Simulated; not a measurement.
**YSiNi4: one candidate structure**

Aim: relax YSiNi4 from this start, structure listed in a database for this formula (Cmmm, No. 65), and see where it ends.

Method: DFT PBE, scalar-relativistic, plane waves, PAW.

**1. The structure to begin with**

It takes space group Cmmm (No. 65, orthorhombic). Conventional cell: a = 5.026 Å, b = 8.118 Å, c = 3.909 Å, α = 90.00°, β = 90.00°, γ = 90.00°. Y (site symmetry mmm) is surrounded by 14 Ni at 2.77 to 3.09 Å and 4 Si at 3.18 Å. Si (site symmetry mmm) is surrounded by 8 Ni at 2.34 to 2.39 Å and 4 Y at 3.18 Å. Around Ni (site symmetry m2m) lie 2 Si at 2.34 Å and 5 Ni at 2.44 to 2.58 Å. Ni (site symmetry 2/m) has 2 Si at 2.39 Å and 6 Ni at 2.44 to 2.51 Å as nearest neighbours.

Structure file:

```cif
data_structure
_symmetry_space_group_name_H-M 'P 1'
_symmetry_Int_Tables_number 1
_cell_length_a 4.7739
_cell_length_b 4.7739
_cell_length_c 3.9088
_cell_angle_alpha 90.000
_cell_angle_beta 90.000
_cell_angle_gamma 116.481
_cell_volume 79.74
loop_
_atom_site_label
_atom_site_type_symbol
_atom_site_fract_x
_atom_site_fract_y
_atom_site_fract_z
_atom_site_occupancy
Y1 Y 0.00000 0.00000 0.00000 1
Si1 Si 0.50000 0.50000 0.50000 1
Ni1 Ni 0.34125 0.65875 0.00000 1
Ni2 Ni 0.65875 0.34125 0.00000 1
Ni3 Ni 0.50000 0.00000 0.50000 1
Ni4 Ni 0.00000 0.50000 0.50000 1
```

**2. Probe: one point at the start**

Input file input.yaml:

```yaml
crystal:
  lattice:
    - [2.51277275, -4.05912275, 0.0]
    - [2.51277275, 4.05912275, 0.0]
    - [0.0, 0.0, 3.90877898]
  atoms:
    - { symbol: "Y", position: [0.0, 0.0, 0.0] }
    - { symbol: Si, position: [0.5, 0.5, 0.5] }
    - { symbol: Ni, position: [0.34125119, 0.65874881, 0.0], spin: 2.0 }
    - { symbol: Ni, position: [0.65874881, 0.34125119, 0.0], spin: 2.0 }
    - { symbol: Ni, position: [0.5, 0.0, 0.5], spin: 2.0 }
    - { symbol: Ni, position: [0.0, 0.5, 0.5], spin: 2.0 }
basis:
  ecutwfc: 420
kpoints:
  mp_grid: { grid: [4, 4, 6] }
hamiltonian:
  xc: pbe
scf:
  occupations: { method: gaussian, width: 0.1 }
  lower_state_search: "off"
output:
  forces: true
  stress: true
  eigenvalues: true
  populations: true
magnetization:
  spin_polarized: true
```

Launch:

```console
dft run input.yaml --threads 1 --pin off --max-ram 2560MiB --backend cpu --events-out ev --progress --plain --runs-dir out
```

The log of the run, cut to the lines that bear on the results:

```text
[...]
SCF converged after 17 iterations
Magnetization: -0.0000 μB (43.5000 up, 43.5000 down)
Absolute magnetization: 0.0000 μB (∫|ρ↑−ρ↓|, with the PAW one-centre terms)
Spin contamination: 0.0000 ħ² per cell (⟨S²⟩ above its minimum at these occupations)
Per-site moments (μB) at R_I (Å): [(-9.408485221116847e-7, 1.1427738867546975), (-2.2474397910685632e-7, 0.9656857843624672), (-1.7680089175301337e-6, 0.9656857843624672), (-1.7680089173469588e-6, 0.9656857843624672), (-1.1960106353828425e-7, 0.9846251524148775), (-1.1960106374630533e-7, [...]
Free energy (F): -27846.992700 eV
[...]
E sigma→0 (E₀):  -27846.981030 eV
Entropy (-TS):   -0.023340 eV (-3.890 meV/atom)
Fermi energy:    15.762012 eV
[...]
--- Forces (eV/Å), atoms counted from 1 ---
  atom   1  Y     -0.00000000     0.00000000     0.00000000
  atom   2  Si     0.00000000     0.00000000     0.00000000
  atom   3  Ni     0.00000000    -0.05158566     0.00000000
  atom   4  Ni     0.00000000     0.05158566     0.00000000
  atom   5  Ni     0.00000000     0.00000000     0.00000000
  atom   6  Ni     0.00000000     0.00000000     0.00000000
[...]
--- Stress (GPa, compression-positive) ---
        4.354847       0.000000       0.000000
        0.000000       5.261180       0.000000
        0.000000       0.000000       5.085486
  P = ⅓ Tr σ = 4.9005 GPa (49.005 kbar)
--- Band table (eV; the first three rows and the last of 56) ---
[...]
--- Löwdin populations: 6 sites ---
  site symbol       q [e]    m [muB]
     0      Y     10.9686    -0.0000
     1     Si      4.4989    -0.0000
     2     Ni     17.6653    -0.0000
     3     Ni     17.6653    -0.0000
     4     Ni     17.6676    -0.0000
     5     Ni     17.6676    -0.0000
  spilling = 0.009962 (of n_electrons = 87.000000)
```

It took 29 s on 1 thread of Intel Xeon at 2.70GHz, shared host; peak memory 0.51 GiB.

Per atom:

```csv
atom,Löwdin electrons
Y1,10.97
Si2,4.50
Ni3,17.67
Ni4,17.67
Ni5,17.67
Ni6,17.67
```

The Löwdin counts miss 0.87 of the 87 electrons, which the atomic orbitals do not span, so they are no charges.

From the probe: pressure 4.9 GPa, largest force 0.05 eV/Å, gap on this mesh none (metal). With stress or forces this large, a rough relaxation on a coarse mesh goes ahead of the careful one.

**3. Coarse relaxation**

Input file input.yaml:

```yaml
crystal:
  lattice:
    - [2.51277275, -4.05912275, 0.0]
    - [2.51277275, 4.05912275, 0.0]
    - [0.0, 0.0, 3.90877898]
  atoms:
    - { symbol: "Y", position: [0.0, 0.0, 0.0] }
    - { symbol: Si, position: [0.5, 0.5, 0.5] }
    - { symbol: Ni, position: [0.34125119, 0.65874881, 0.0] }
    - { symbol: Ni, position: [0.65874881, 0.34125119, 0.0] }
    - { symbol: Ni, position: [0.5, 0.0, 0.5] }
    - { symbol: Ni, position: [0.0, 0.5, 0.5] }
basis:
  ecutwfc: 420
kpoints:
  mp_grid: { grid: [4, 4, 4] }
hamiltonian:
  xc: pbe
scf:
  occupations: { method: gaussian, width: 0.1 }
  lower_state_search: "off"
output:
  forces: true
  stress: true
  eigenvalues: true
relax:
  adjacent_minimum: "off"
  f_tol: 0.04
  max_steps: 70
  cell: { stress_tol: 0.4 }
```

Launch:

```console
dft run input.yaml --threads 1 --pin off --max-ram 2560MiB --backend cpu --events-out ev --progress --plain --runs-dir out
```

The log of the run:

```text
Warning: RAYON_NUM_THREADS=1 ignored (pool sized by the plan → 1); use --threads N
Engine: dft, x86_64-unknown-linux-gnu
Pseudopotentials: kind: paw
Pseudopotential: Y, paw, valence charge 11, recommended cutoff 420 eV (normal), Y.paw
Pseudopotential: Si, paw, valence charge 4, recommended cutoff 420 eV (normal), Si.paw
Pseudopotential: Ni, paw, valence charge 18, recommended cutoff 420 eV (normal), Ni.paw
Functional definition: PBE
  parameter kappa = 0.804
  parameter beta = 0.06672455060314922
  exchange = pbe_x(kappa = kappa, mu = beta*pi^2/3)
  correlation = pbe_c(beta = beta)
Crystal: 6 atoms, lattice volume = 79.736 Å³
Basis set: ecut = 420 eV, 1577 PW (Γ), exchange–correlation on 64×64×54 points (8 copies of the dense FFT grid, shifted against one another)
Bands: 53, of which v1, the nominal top of the filled ones, is band 44 counted from 1 (43 counted from 0)
Symmetry: 8 space group operations
Space group: Cmmm (ITA 65), of the structure as read, at distance tolerance 4.3e-5 Å
k-points: 21 of 64
Non-local potential: Y, projectors of the file, l = 0: 3, l = 1: 2, l = 2: 2, l = 3: 1
Non-local potential: Si, projectors of the file, l = 0: 2, l = 1: 2, l = 2: 2
Non-local potential: Ni, projectors of the file, l = 0: 3, l = 1: 2, l = 2: 3, l = 3: 1
PAW form: soft (Blöchl's): semilocal exchange-correlation on the pseudo side does not see the compensation charge
PAW one-centre angular grid: Y, 590 points (default); XC on 64 Gauss nodes
PAW one-centre angular grid: Si, 110 points (default); XC on 64 Gauss nodes
PAW one-centre angular grid: Ni, 590 points (default); XC on 64 Gauss nodes
Initial density: superposition of atomic densities (neutral atoms: chi_scale 0, normalization atom), corrected by the library's trained network
Initial wavefunctions: pseudopotential atomic-orbital guess
Functional: x = pbe(κ = 0.804, μ = 0.2195149727645171), c = pbe(β = 0.06672455060314922)
SCF iter   1: F=—  HF=-27846.972634 eV  |F-HF|=—  |Δ(HF+E_count)|=         —  Δρ=5.38e-3  dr2=1.11e-2  ethr=1.77e-3  ⟨swp⟩=6.0  Hψ=3943  notcnv=0  defer=9
preconditioner: auto → Kerker (q_TF=auto, 2.768 Å⁻¹)  [metal: Δε(μ)=0.067 eV  Ē_g=8.363 eV  σ=0.100 eV  W_gap=0.35  n_scr=26 (ndim 8)  ℏωp=30.3 eV  f_vac=0.000  D(μ)=4.59/eV (n_scr^D=46)]
SCF iter   2: F=—  HF=-27846.971194 eV  |F-HF|=—  |Δ(HF+E_count)|=   1.44e-3  Δρ=2.36e-3  dr2=2.35e-3  ethr=1.28e-5  ⟨swp⟩=2.0  Hψ=1820  notcnv=0  defer=9
SCF iter   3: F=—  HF=-27846.971030 eV  |F-HF|=—  |Δ(HF+E_count)|=   1.64e-4  Δρ=4.59e-4  dr2=1.64e-4  ethr=2.70e-6  ⟨swp⟩=1.2  Hψ=1060  notcnv=0  defer=9
SCF iter   4: F=—  HF=-27846.971030 eV  |F-HF|=—  |Δ(HF+E_count)|=   6.12e-8  Δρ=1.64e-4  dr2=1.99e-5  ethr=1.88e-7  ⟨swp⟩=2.0  Hψ=1514  notcnv=0  defer=9
SCF iter   5: F=—  HF=-27846.971055 eV  |F-HF|=—  |Δ(HF+E_count)|=   2.49e-5  Δρ=8.60e-5  dr2=4.61e-6  ethr=2.29e-8  ⟨swp⟩=2.0  Hψ=1537  notcnv=0  defer=9
SCF iter   6: F=—  HF=-27846.971054 eV  |F-HF|=—  |Δ(HF+E_count)|=   2.79e-7  Δρ=3.86e-5  dr2=7.38e-7  ethr=5.30e-9  ⟨swp⟩=2.0  Hψ=1493  notcnv=0  defer=9
SCF iter   7: F=-27846.971054 eV  HF=-27846.971054 eV  |F-HF|=1.31e-8  |Δ(HF+E_count)|=   3.79e-8  Δρ=7.08e-6  dr2=4.67e-8  ethr=1.15e-10  ⟨swp⟩=7.7  Hψ=4901  notcnv=0
SCF 1 converged in 7 iterations: F = -27846.971054 eV  dr2 = 4.67e-8
relax step   1: F+E_penalty+E_count = -27846.97105424 eV  Δ(F+E_penalty+E_count) = +0.000e0 eV  max|allowed force component| = 6.473e-2 eV/Å  Δτ_max = 0.0000 Å  P = +4.917 GPa  Ω = 79.736 Å³  (7 SCF iters, dr2 threshold 1.00e-7 eV, accepted)
Crystal: 6 atoms, lattice volume = 81.496 Å³
Basis set: ecut = 420 eV, 1605 PW (Γ), exchange–correlation on 64×64×54 points (8 copies of the dense FFT grid, shifted against one another)
Initial density: handed on by an earlier stage of this run
Initial wavefunctions: those handed on with the density
iter 1 solved again at ethr=1.69e-5 eV; its pass at ethr=3.10e-3 eV (dr2=1.47e-2 eV) is discarded
SCF iter   1: F=—  HF=-27847.008812 eV  |F-HF|=—  |Δ(HF+E_count)|=         —  Δρ=5.02e-3  dr2=1.48e-2  ethr=1.69e-5  ⟨swp⟩=1.4  Hψ=5055  notcnv=0
preconditioner: auto → Resta (q_TF=auto, 2.758 Å⁻¹)  ε∞=14.2  [insulator: Δε(μ)=0.118 eV  Ē_g=8.257 eV  σ=0.100 eV  W_gap=0.55  n_scr=26 (ndim 8)  ℏωp=29.9 eV  f_vac=0.000  D(μ)=4.45/eV (n_scr^D=44)  ε∞_Penn≈14.2]
SCF iter   2: F=—  HF=-27847.007249 eV  |F-HF|=—  |Δ(HF+E_count)|=   1.56e-3  Δρ=1.41e-3  dr2=1.63e-3  ethr=1.69e-5  ⟨swp⟩=1.0  Hψ=1114  notcnv=0
SCF iter   3: F=—  HF=-27847.006961 eV  |F-HF|=—  |Δ(HF+E_count)|=   2.88e-4  Δρ=4.18e-4  dr2=1.86e-4  ethr=1.87e-6  ⟨swp⟩=1.1  Hψ=1130  notcnv=0
SCF iter   4: F=—  HF=-27847.006959 eV  |F-HF|=—  |Δ(HF+E_count)|=   1.62e-6  Δρ=1.89e-4  dr2=2.80e-5  ethr=2.14e-7  ⟨swp⟩=2.1  Hψ=1876  notcnv=0
SCF iter   5: F=—  HF=-27847.006956 eV  |F-HF|=—  |Δ(HF+E_count)|=   3.54e-6  Δρ=6.43e-5  dr2=2.62e-6  ethr=3.22e-8  ⟨swp⟩=2.2  Hψ=1667  notcnv=0
SCF iter   6: F=-27847.006955 eV  HF=-27847.006955 eV  |F-HF|=3.45e-7  |Δ(HF+E_count)|=   3.24e-7  Δρ=2.67e-5  dr2=4.98e-7  ethr=6.90e-10  ⟨swp⟩=6.1  Hψ=4611  notcnv=0
SCF 2 converged in 6 iterations: F = -27847.006955 eV  dr2 = 4.98e-7
relax step   2: F+E_penalty+E_count = -27847.00695484 eV  Δ(F+E_penalty+E_count) = -3.590e-2 eV  max|allowed force component| = 3.710e-2 eV/Å  Δτ_max = 0.0076 Å  P = +1.329 GPa  Ω = 81.496 Å³  energy of the carried Pulay correction = -4.285e-4 eV  (6 SCF iters, dr2 threshold 6.00e-7 eV, accepted)
Crystal: 6 atoms, lattice volume = 82.169 Å³
Basis set: ecut = 420 eV, 1621 PW (Γ), exchange–correlation on 64×64×54 points (8 copies of the dense FFT grid, shifted against one another)
iter 1 solved again at ethr=3.35e-6 eV; its pass at ethr=3.10e-3 eV (dr2=2.92e-3 eV) is discarded
SCF iter   1: F=—  HF=-27847.010543 eV  |F-HF|=—  |Δ(HF+E_count)|=         —  Δρ=1.88e-3  dr2=2.19e-3  ethr=3.35e-6  ⟨swp⟩=2.0  Hψ=4534  notcnv=0
preconditioner: auto → Resta (q_TF=auto, 2.754 Å⁻¹)  ε∞=14.2  [insulator: Δε(μ)=0.132 eV  Ē_g=8.208 eV  σ=0.100 eV  W_gap=0.60  n_scr=26 (ndim 8)  ℏωp=29.8 eV  f_vac=0.000  D(μ)=4.38/eV (n_scr^D=44)  ε∞_Penn≈14.2]
SCF iter   2: F=—  HF=-27847.010273 eV  |F-HF|=—  |Δ(HF+E_count)|=   2.70e-4  Δρ=5.85e-4  dr2=3.24e-4  ethr=2.52e-6  ⟨swp⟩=1.0  Hψ=1113  notcnv=0
SCF iter   3: F=—  HF=-27847.010233 eV  |F-HF|=—  |Δ(HF+E_count)|=   4.01e-5  Δρ=1.42e-4  dr2=2.96e-5  ethr=3.73e-7  ⟨swp⟩=2.2  Hψ=1410  notcnv=0
SCF iter   4: F=—  HF=-27847.010228 eV  |F-HF|=—  |Δ(HF+E_count)|=   5.20e-6  Δρ=7.15e-5  dr2=4.32e-6  ethr=3.41e-8  ⟨swp⟩=2.0  Hψ=1582  notcnv=0
iter 5 did not close the SCF: its close was put off for the readings that it lacked (scf_convergence_deferred on its scf_iter line)
SCF iter   5: F=-27847.010227 eV  HF=-27847.010228 eV  |F-HF|=1.99e-7  |Δ(HF+E_count)|=   5.94e-7  Δρ=2.11e-5  dr2=2.73e-7  ethr=4.96e-9  ⟨swp⟩=2.2  Hψ=1634  notcnv=0
SCF iter   6: F=-27847.010227 eV  HF=-27847.010228 eV  |F-HF|=5.73e-8  |Δ(HF+E_count)|=   3.78e-9  Δρ=1.05e-5  dr2=7.37e-8  ethr=3.13e-10  ⟨swp⟩=3.0  Hψ=4300  notcnv=0
SCF 3 converged in 6 iterations: F = -27847.010227 eV  dr2 = 7.37e-8
relax step   3: F+E_penalty+E_count = -27847.01022746 eV  Δ(F+E_penalty+E_count) = -3.273e-3 eV  max|allowed force component| = 9.403e-3 eV/Å  Δτ_max = 0.0049 Å  P = +0.063 GPa  Ω = 82.169 Å³  energy of the carried Pulay correction = -5.899e-4 eV  (6 SCF iters, dr2 threshold 6.00e-7 eV, accepted)
Basis set: ecut = 420 eV, 1621 PW (Γ), exchange–correlation on 72×72×54 points (8 copies of the dense FFT grid, shifted against one another)
Initial wavefunctions: pseudopotential atomic-orbital guess (no wavefunctions were taken with the density)
iter 1 solved again at ethr=3.19e-7 eV; its pass at ethr=3.10e-3 eV (dr2=2.78e-4 eV) is discarded
SCF iter   1: F=—  HF=-27847.009697 eV  |F-HF|=—  |Δ(HF+E_count)|=         —  Δρ=6.44e-4  dr2=7.31e-6  ethr=3.19e-7  ⟨swp⟩=3.0  Hψ=6754  notcnv=0
preconditioner: auto → Resta (q_TF=auto, 2.754 Å⁻¹)  ε∞=14.2  [insulator: Δε(μ)=0.133 eV  Ē_g=8.205 eV  σ=0.100 eV  W_gap=0.60  n_scr=26 (ndim 8)  ℏωp=29.8 eV  f_vac=0.000  D(μ)=4.38/eV (n_scr^D=44)  ε∞_Penn≈14.2]
SCF iter   2: F=—  HF=-27847.010483 eV  |F-HF|=—  |Δ(HF+E_count)|=   7.85e-4  Δρ=3.27e-4  dr2=1.89e-6  ethr=8.41e-9  ⟨swp⟩=1.2  Hψ=1118  notcnv=0
SCF iter   3: F=—  HF=-27847.010759 eV  |F-HF|=—  |Δ(HF+E_count)|=   2.77e-4  Δρ=6.68e-6  dr2=1.10e-8  ethr=2.18e-9  ⟨swp⟩=1.1  Hψ=1115  notcnv=0
iter 4 did not close the SCF: its close was put off for the readings that it lacked (scf_convergence_deferred on its scf_iter line)
SCF iter   4: F=-27847.010759 eV  HF=-27847.010759 eV  |F-HF|=1.07e-9  |Δ(HF+E_count)|=   7.24e-8  Δρ=1.50e-6  dr2=2.20e-9  ethr=1.26e-11  ⟨swp⟩=2.0  Hψ=1931  notcnv=0
iter 5 did not close the SCF: its close was put off for the readings that it lacked (scf_convergence_deferred on its scf_iter line)
SCF iter   5: F=-27847.010759 eV  HF=-27847.010759 eV  |F-HF|=4.18e-10  |Δ(HF+E_count)|=  2.29e-10  Δρ=8.50e-7  dr2=5.88e-10  ethr=2.53e-12  ⟨swp⟩=1.8  Hψ=1169  notcnv=0
SCF iter   6: F=-27847.010759 eV  HF=-27847.010759 eV  |F-HF|=9.09e-11  |Δ(HF+E_count)|=  8.37e-11  Δρ=2.97e-7  dr2=1.67e-10  ethr=1.00e-12  ⟨swp⟩=2.1  Hψ=3314  notcnv=0
SCF 4 converged in 6 iterations: F = -27847.010759 eV  dr2 = 1.67e-10
relax step   4: F+E_penalty+E_count = -27847.01075943 eV  Δ(F+E_penalty+E_count) = -5.320e-4 eV  max|allowed force component| = 9.452e-3 eV/Å  Δτ_max = 0.0000 Å  P = +0.059 GPa  Ω = 82.169 Å³  stress off target by 7.82e-2 GPa  SCF on the basis re-selected at this cell (its energy is not comparable with the rows above)  (6 SCF iters)
basis re-selected at this cell: Δ(F+E_penalty+E_count) = -5.320e-4 eV, ΔP = -0.004 GPa vs the last step (what re-selecting the basis moved, of the pressure what is left beyond the Pulay correction that the steps carried, after the strain that the cell walked since its last selection, with what the two solves' SCF thresholds leave and, on support functions, any second-order correction that the steps lacked; it is no measure of the basis error at this ecutwfc). The dense FFT grid was sized anew with the basis: this SCF ran on 36×36×27 points, the steps before it on 32×32×27, so part of this shift can come from that change (see relax.cell in the input reference). This SCF's stress stands 7.82e-2 GPa from its target on what of the cell is left free (relax.cell.stress_tol is 4.00e-1 GPa) and its largest allowed force component is 9.45e-3 eV/Å (relax.f_tol is 4.00e-2 eV/Å): within both
SCF converged after 6 iterations
Free energy (F): -27847.010759 eV
Harris-Foulkes:  -27847.010759 eV  (|F-HF|=9.09e-11)
Internal energy: -27846.988880 eV  (E = F + TS)
E sigma→0 (E₀):  -27846.999820 eV
Entropy (-TS):   -0.021879 eV (-3.647 meV/atom)
Fermi energy:    15.220045 eV
--- Per-component energies (eV) ---
  E_band       = -1358.773638
  E_kinetic    = 1486.347019
  E_local      = -17805.422635  (includes V_loc(G=0)·N_el)
  E_nonlocal   = 2618.274546
  E_hartree    = 7598.063636
  E_xc         = -571.932293
  E_vxc        = -688.880144  (∫ρ·V_xc dr)
  E_paw        = -9861.191296  (= ΣΔE_a)
  E_vpaw       = -2165.222868  (= ΣTr[D̂ρ^β])
  E_aug_tail   = 0.002125  (compensation charges beyond the density's cutoff)
  E_ewald      = -11311.129983
  E_smearing   = -0.021879  (= −TS)
  E_closure    = 0.000000  (closes the sum)
  Σ components = -27847.010759   (vs F -27847.010759, Δ=0.00e0)
--- Forces (eV/Å), atoms counted from 1 ---
  atom   1  Y      0.00000000     0.00000000     0.00000000
  atom   2  Si    -0.00000000     0.00000000     0.00000000
  atom   3  Ni     0.00000000    -0.00945180     0.00000000
  atom   4  Ni     0.00000000     0.00945180     0.00000000
  atom   5  Ni    -0.00000000     0.00000000     0.00000000
  atom   6  Ni     0.00000000     0.00000000     0.00000000
  max |Σ_I F_I| component: 1.73e-18 eV/Å
--- Stress (GPa, compression-positive) ---
        0.046949       0.000000       0.000000
        0.000000       0.078205       0.000000
        0.000000       0.000000       0.051186
  P = ⅓ Tr σ = 0.0588 GPa (0.588 kbar)
--- Band table (eV; the first three rows and the last of 21) ---
  k-point 0: bands = ["-87.8487", "-87.8308", "-87.8273", "-87.8223", "-48.4353", "-48.3999", "-48.3564", "-48.3056", "-48.2229", "-48.2007", "-48.1823", "-48.1673", "-48.1553", "-48.1410", "-48.1337", "-48.1143", "-26.7977", "-6.8846", "-6.8437", "-6.8149", "4.8363", "10.6198", "10.8592", "11.5345", "11.9061", "11.9074", "12.1587", "12.1900", "12.2067", "12.4617", "12.8134", "12.9936", "13.1441", "13.3185", "13.5607", "14.0487", "14.0614", "14.2121", "14.3908", "14.5447", "14.9337", "14.9724", "15.1052", "15.1214", "15.4565", "16.0796", "16.7513", "17.5557", "18.5347", "19.3642", "19.4270", "22.3564", "22.3718"]
  k-point 1: bands = ["-87.8449", "-87.8308", "-87.8273", "-87.8261", "-48.4319", "-48.4216", "-48.3235", "-48.3019", "-48.2428", "-48.2277", "-48.1695", "-48.1649", "-48.1444", "-48.1368", "-48.1354", "-48.1147", "-26.7940", "-6.9185", "-6.8762", "-6.8090", "5.3675", "9.9705", "11.1233", "11.4467", "11.9537", "12.0148", "12.0630", "12.4674", "12.5764", "12.7525", "12.8389", "13.0252", "13.0398", "13.3674", "13.6422", "13.6428", "13.9019", "14.0114", "14.2301", "14.2509", "14.3963", "14.6162", "15.0526", "15.1425", "15.3332", "15.8797", "16.6114", "17.8346", "19.3645", "19.6493", "21.0369", "21.1382", "21.2643"]
  k-point 2: bands = ["-87.8361", "-87.8349", "-87.8308", "-87.8273", "-48.4508", "-48.4051", "-48.3036", "-48.2981", "-48.2571", "-48.2503", "-48.1639", "-48.1617", "-48.1481", "-48.1409", "-48.1210", "-48.1149", "-26.7903", "-6.9918", "-6.8677", "-6.8031", "6.1866", "8.8542", "11.2726", "11.5015", "11.8061", "12.0564", "12.5889", "12.6811", "12.7079", "12.7233", "12.9190", "13.1412", "13.1523", "13.2821", "13.4543", "13.5794", "13.7242", "13.9933", "14.2599", "14.3206", "14.4287", "14.6876", "14.6885", "14.9431", "15.1102", "15.3226", "16.0456", "18.6045", "20.0469", "20.1000", "20.1702", "20.9771", "21.2139"]
  k-point 20: bands = ["-87.8360", "-87.8341", "-87.8317", "-87.8273", "-48.4536", "-48.4012", "-48.3049", "-48.2981", "-48.2581", "-48.2445", "-48.1792", "-48.1619", "-48.1445", "-48.1314", "-48.1236", "-48.1149", "-26.7893", "-6.9831", "-6.8704", "-6.8263", "7.0951", "9.3107", "9.3970", "10.4025", "11.8882", "11.9301", "12.0241", "12.2950", "12.9927", "13.0107", "13.0140", "13.1370", "13.1877", "13.2785", "13.3488", "13.4956", "13.8234", "14.1036", "14.1341", "14.4816", "14.5860", "14.6580", "15.0058", "15.0863", "15.9789", "16.0138", "16.3209", "18.7488", "18.8091", "19.8198", "20.3335", "21.9613", "22.0863"]
--- Relaxed structure (3 steps of the walk, 3 accepted, 1 SCFs on fresh bases) ---
  F+E_penalty+E_count = -27847.01075943 eV   max|allowed force component| = 9.452e-3 eV/Å   (the final SCF, on the basis selected at the relaxed cell)
  cell:  # Å, volume = 82.1685 Å³
    - [2.5366420341309186, -4.123072515348059, 0.0]
    - [2.5366420341309186, 4.123072515348059, 0.0]
    - [0.0, 0.0, 3.92821541940229]
  atoms:
    - { symbol: Y, position: [-1.780683888713815e-20, 1.7806838887138047e-20, 0.0] }
    - { symbol: Si, position: [0.5, 0.5, 0.49999999999999994] }
    - { symbol: Ni, position: [0.3427902809781481, 0.6572097190218519, 0.0] }
    - { symbol: Ni, position: [0.6572097190218519, 0.3427902809781481, 0.0] }
    - { symbol: Ni, position: [0.5, 2.7755575615628914e-17, 0.49999999999999994] }
    - { symbol: Ni, position: [2.7755575615628914e-17, 0.5, 0.49999999999999994] }
```

Wall time 23 s (1 thread of Intel Xeon at 2.70GHz, shared host); peak memory 0.45 GiB.

Step by step:

```csv
step,E - E(step 1) (eV/cell),largest force component (eV/Å),pressure (GPa),volume (Å³)
1,0.0000,0.0647,4.92,79.74
2,-0.0359,0.0371,1.33,81.50
3,-0.0392,0.0094,0.06,82.17
4,-0.0397,0.0095,0.06,82.17
```

Step 1 is the start. Step 4 repeats the geometry before it on a plane-wave basis chosen anew for that cell, so its energy need not be comparable with the rows above.

Lengths and angles in the start's conventional setting:

|  | before | after | change |
| --- | --- | --- | --- |
| a (Å) | 5.026 | 5.073 | +0.9 % |
| b (Å) | 8.118 | 8.246 | +1.6 % |
| c (Å) | 3.909 | 3.928 | +0.5 % |
| volume (Å³/atom) | 13.29 | 13.69 | +3.1 % |
| shortest distance (Å) | 2.341 | 2.353 | +0.5 % |
| space group (0.01 Å) | Cmmm | Cmmm | same |

Forces and stress were held to the start's 8 operations: a distortion of lower symmetry was not tested.

[end of part 1 of 2]
